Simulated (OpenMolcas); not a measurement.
# Fe⁴⁺ among point charges: CASSCF and CASPT2 levels and susceptibility

Aim: the splitting of the states of Fe⁴⁺ in the field of 6 point charges, its lowest levels with spin-orbit coupling and its magnetic susceptibility.

Program: OpenMolcas 26.06. Level of theory: state-averaged CASSCF and CASPT2, spin-orbit coupling by RASSI with atomic mean-field integrals. These are calculated values, not measurements, unless marked.

## 1. The atom as given

* Species: Fe⁴⁺ (iron, Z = 26, 22 electrons)
* Basis: ANO-RCC-VDZP [5s4p2d1f], 34 functions
* Scalar Hamiltonian: DKH2, point nucleus
* Inactive shells: 1s 2s 2p 3s 3p
* Active space: 4 electrons in 5 orbitals (3d)
* Some configurations of this space: 3d⁴
* Orbitals: optimised for each spin and parity, averaged over all roots

The outer shells:

3d4
```
3d [↑ ][↑ ][↑ ][↑ ][  ]
```

The ion sits among 6 point charges of -1.5 e arranged as a trigonal antiprism (D3d), 2.05 Å from the ion, with a polar angle of 53.1° against the regular 54.74°.

Each step is its own input file, run in one work folder so that later steps find the files of earlier ones. Labels, J, g values, rates, χT and fits are worked out afterwards by a script from the matrices that RASSI stores. The input lists half of the charges; inversion (Group=XYZ) makes the rest.

## 2. Basis and integrals

a.inp reads:

```
&GATEWAY
Coord
1

Fe 0.0 0.0 0.0
Basis=ANO-RCC-VDZP
Group=XYZ
NoMove
AngMom=0.0 0.0 0.0
AMFI
XField
3 Angstrom 0
0.000000 1.639215 1.231046 -1.500000
1.419602 -0.819607 1.231046 -1.500000
1.419602 0.819607 -1.231046 -1.500000
&SEWARD
```

On the command line:

```
$ OMP_NUM_THREADS=1 MOLCAS_MEM=1689 MOLCAS_PROJECT=a pymolcas a.inp > a.log
```

What it wrote:

```text
Basis set label: FE.ANO-RCC...5S4P2D1F.

      Electronic valence basis set:
      ------------------
      Associated Effective Charge  26.000000 au
      Associated Actual Charge     26.000000 au
      Nuclear Model: Point charge

      Shell  nPrim  nBasis  Cartesian Spherical Contaminant
         s      21       5        X
         p      15       4        X
         d      10       2                 X
         f       6       1                 X
                  Relativistic Douglas-Kroll-Hess integrals:
                    - DKH order of Hamiltonian: 2
                    - DKH order of Properties : 0
                  Atomic mean-field integrals
```

## 3. CASSCF: quintets of even parity, 5 roots

a.inp reads:

```
&RASSCF
FileOrb=start.orb
Symmetry=1
Spin=5
nActEl=4 0 0
Inactive=3 6
Ras2=5 0
CIRoot=5 5 1
SDav=5
CIMx=300
Iter=120 100
PrWF=0.3
OrbListing=Nothing
MaxOrb=0
>>> COPY $Project.JobIph JOB001
```

start.orb holds the contracted functions of the basis, ordered by shell, or the orbitals of the step before.

What it wrote (excerpt; [...] marks lines left out):

```text
[...]
      Number of active orbitals                  5
[...]
      Spin quantum number                      2.0
[...]
      Active orbitals                            5   0
[...]
      Number of CSFs                             5
      Number of root(s) required                 5
[...]
      Convergence after  8 iterations
[...]
      Natural orbitals and occupation numbers for root  1
      sym 1:   1.000000   1.000000   1.000000   0.000000   1.000000
      Natural orbitals and occupation numbers for root  2
      sym 1:   1.000000   0.000000   1.000000   1.000000   1.000000
      Natural orbitals and occupation numbers for root  3
      sym 1:   1.000000   1.000000  -0.000000   1.000000   1.000000
::    RASSCF root number  1 Total energy:  -1276.79607117
::    RASSCF root number  2 Total energy:  -1276.79607116
::    RASSCF root number  3 Total energy:  -1276.79103804
::    RASSCF root number  4 Total energy:  -1276.78840674
::    RASSCF root number  5 Total energy:  -1276.78840673
```

## 4. CASSCF: triplets of even parity, 45 roots

a.inp reads:

```
&RASSCF
FileOrb=start.orb
Symmetry=1
Spin=3
nActEl=4 0 0
Inactive=3 6
Ras2=5 0
CIRoot=45 45 1
SDav=45
CIMx=300
Iter=120 100
PrWF=0.3
OrbListing=Nothing
MaxOrb=0
>>> COPY $Project.JobIph JOB002
```

What it wrote (excerpt; [...] marks lines left out):

```text
[...]
      Number of active orbitals                  5
[...]
      Spin quantum number                      1.0
[...]
      Active orbitals                            5   0
[...]
      Number of CSFs                            45
      Number of root(s) required                45
[...]
      Convergence after  7 iterations
[...]
      Natural orbitals and occupation numbers for root  1
      sym 1:   0.331971   0.371486   0.989337   0.991077   1.316129
      Natural orbitals and occupation numbers for root  2
      sym 1:   1.315959   0.331088   0.999551   0.372476   0.980925
      Natural orbitals and occupation numbers for root  3
      sym 1:   0.994250   0.994250   1.318950   0.346275   0.346276
::    RASSCF root number  1 Total energy:  -1276.67593378
::    RASSCF root number  2 Total energy:  -1276.67593377
::    RASSCF root number  3 Total energy:  -1276.67509651
[...]
::    RASSCF root number 27 Total energy:  -1276.63936543
::    RASSCF root number 28 Total energy:  -1276.63480268
::    RASSCF root number 29 Total energy:  -1276.63441963
::    RASSCF root number 30 Total energy:  -1276.63441963
```

## 5. CASSCF: singlets of even parity, 50 roots

a.inp reads:

```
&RASSCF
FileOrb=start.orb
Symmetry=1
Spin=1
nActEl=4 0 0
Inactive=3 6
Ras2=5 0
CIRoot=50 50 1
SDav=50
CIMx=300
Iter=120 100
PrWF=0.3
OrbListing=Nothing
MaxOrb=0
>>> COPY $Project.JobIph JOB003
```

What it wrote (excerpt; [...] marks lines left out):

```text
[...]
      Number of active orbitals                  5
[...]
      Spin quantum number                      0.0
[...]
      Active orbitals                            5   0
[...]
      Number of CSFs                            50
      Number of root(s) required                50
[...]
      Convergence after  7 iterations
[...]
      Natural orbitals and occupation numbers for root  1
      sym 1:   0.285012   0.413555   0.872426   1.211066   1.217940
      Natural orbitals and occupation numbers for root  2
      sym 1:   0.417920   0.281440   1.328144   0.975144   0.997351
      Natural orbitals and occupation numbers for root  3
      sym 1:   0.411224   0.182173   1.149229   1.420984   0.836390
::    RASSCF root number  1 Total energy:  -1276.61575611
::    RASSCF root number  2 Total energy:  -1276.61575611
::    RASSCF root number  3 Total energy:  -1276.61538797
[...]
::    RASSCF root number 27 Total energy:  -1276.55043474
::    RASSCF root number 28 Total energy:  -1276.54841880
::    RASSCF root number 29 Total energy:  -1276.51736371
::    RASSCF root number 30 Total energy:  -1276.51704818
```

## 6. RASSI: spin-orbit coupling between the states

a.inp reads:

```
&RASSI
NrOfJobIphs=3 5 45 50
1 2 3 4 5
1 2 3 4 5 6 7 8 9 10 11 12 13 14 15 16 17 18 19 20 21 22 23 24 25 26 27
28 29 30 31 32 33 34 35 36 37 38 39 40 41 42 43 44 45
1 2 3 4 5 6 7 8 9 10 11 12 13 14 15 16 17 18 19 20 21 22 23 24 25 26 27
28 29 30 31 32 33 34 35 36 37 38 39 40 41 42 43 44 45 46 47 48 49 50
IphNames
JOB001
JOB002
JOB003
EJob
SpinOrbit
DIPRint=1.0
SOCoupling=1000.0
Subsets=2
Property=9
'ANGMOM' 1 'ANGMOM' 2 'ANGMOM' 3 'MLTPL  1' 1 'MLTPL  1' 2 'MLTPL  1' 3
'AMFI' 1 'AMFI' 2 'AMFI' 3
SOProperty=3
'ANGMOM' 1 'ANGMOM' 2 'ANGMOM' 3
```

What it wrote (excerpt; [...] marks lines left out):

```text
SPIN-FREE ENERGIES:
  (Shifted by EMIN (a.u.) =      -1276.7960711698)
 SF State       Relative EMIN(au)   Rel lowest level(eV)    D:o, cm**(-1)      L_eff
     1             0.0000000000        0.0000000000              0.0000         2.0
     2             0.0000000079        0.0000002147              0.0017         2.0
     3             0.0050331300        0.1369584457           1104.6444         2.0
     4             0.0076644294        0.2085597496           1682.1478         2.0
     5             0.0076644372        0.2085599600           1682.1495         2.0
     6             0.1201373938        3.2691050264          26367.1102         4.9
     7             0.1201373959        3.2691050833          26367.1107         4.9
     8             0.1209746615        3.2918882414          26550.8692         4.9
     9             0.1227156244        3.3392622531          26932.9664         5.0
    10             0.1227156280        3.3392623523          26932.9672         5.0
[...]
Eigenvalues of complex Hamiltonian:
   -----------------------------------
  (Shifted by EMIN (a.u.) =      -1276.7960711698)
 SO State       Relative EMIN(au)   Rel lowest level(eV)    D:o, cm**(-1)     J-value
     1            -0.0018333277        0.0000000000              0.0000         1.3
     2            -0.0015732856        0.0070761078             57.0727         1.4
     3            -0.0015732815        0.0070762182             57.0735         1.4
     4            -0.0009196954        0.0248612033            200.5191         2.1
     5            -0.0007243941        0.0301756214            243.3828         2.2
     6            -0.0007243880        0.0301757883            243.3841         2.2
     7            -0.0004682471        0.0371457374            299.6006         2.1
     8            -0.0004682458        0.0371457734            299.6009         2.1
     9             0.0000060215        0.0500512437            403.6905         1.9
    10             0.0001153219        0.0530254569            427.6792         2.1
    11             0.0049337428        0.1841413714           1485.2003         2.4
[...]
```

These steps: 19 s of run time, 1 thread of Arm Neoverse V2, shared host.

States without spin-orbit coupling:

```csv
state,degeneracy,E (cm-1),free-ion L (%)
5E,2,0,D (100)
5A1,1,1105,D (100)
5E,2,1682,D (100)
3E,2,26367,H (94)
3A2,1,26551,H (93)
3E,2,26933,H (99)
3E,2,27749,H (95)
3A1,1,27800,H (96)
3A2,1,27990,H (88)
3E,2,27993,H (90)
3E,2,30191,P (66)
3A2,1,30523,P (67)
3A2,1,30878,F (97)
3E,2,31395,F (92)
3A1,1,31522,F (94)
3A2,1,32488,F (77)
3E,2,32550,F (74)
3A1,1,33595,G (99)
3A2,1,34264,G (95)
3E,2,34274,G (94)
3E,2,34393,G (98)
3A1,1,35394,G (98)
3E,2,35478,G (97)
1E,2,39575,I (96)
```

With spin-orbit coupling:

| E (cm-1) | Degeneracy | Label | 2S+1 | g |
| --- | --- | --- | --- | --- |
| 0.0 | 1 | A1 | 5 |  |
| 57.1 | 2 | E | 5 | 0.00 0.00 4.57 |
| 200.5 | 1 | A2 | 5 |  |
| 243.4 | 2 | E | 5 | 0.00 0.00 1.81 |
| 299.6 | 2 | E | 5 | 0.00 0.00 3.57 |
| 403.7 | 1 | A1 | 5 |  |
| 427.7 | 1 | A2 | 5 |  |
| 1485 | 2 | E | 5 | 0.00 0.00 6.26 |
| 1567 | 1 | A1 | 5 |  |
| 1575 | 2 | E | 5 | 0.00 0.00 2.53 |
| 1769 | 1 | A2 | 5 |  |
| 1826 | 1 | A1 | 5 |  |
| 2013 | 2 | E | 5 | 0.00 0.00 1.91 |
| 2178 | 2 | E | 5 | 0.00 0.00 2.44 |
| 2315 | 1 | A2 | 5 |  |
| 2364 | 1 | A1 | 5 |  |
| 2503 | 2 | E | 5 | 0.00 0.00 11.28 |
| 26478 | 2 | E | 3 | 0.00 0.00 4.09 |
| 26628 | 1 | A1 | 3 |  |
| 26641 | 2 | E | 3 | 0.00 0.00 4.27 |
| 26848 | 1 | A2 | 3 |  |
| 26891 | 2 | E | 3 | 0.00 0.00 0.47 |
| 26955 | 1 | A1 | 3 |  |
| 27229 | 1 | A2 | 3 |  |

The table of states holds 24 of 67 computed; the rest, higher up, is left out. Principal g values are given for doublets only; a zero marks a field direction without first-order Zeeman splitting.

Powder χT (cm³ K/mol): 0.06 at 2 K, 0.14 at 5 K, 0.28 at 10 K, 0.56 at 20 K, 1.06 at 50 K, 1.38 at 100 K, 1.59 at 150 K, 1.75 at 200 K, 1.87 at 250 K, 1.97 at 300 K.

Orbitals of the lowest block (energies include the constant potential of the surroundings):

```csv
shell,space,energy (hartree),mean occupation,⟨r²⟩ (bohr²)
1s,inactive,-263.5858,2.000,0.00455
2s,inactive,-32.4026,2.000,0.0830
2p,inactive,-27.4690,6.000,0.0677
3s,inactive,-4.0860,2.000,0.746
3p,inactive,-2.5685,6.000,0.813
3d,RAS2,,4.000,1.04
```

(Continued in part 2 of 2.)
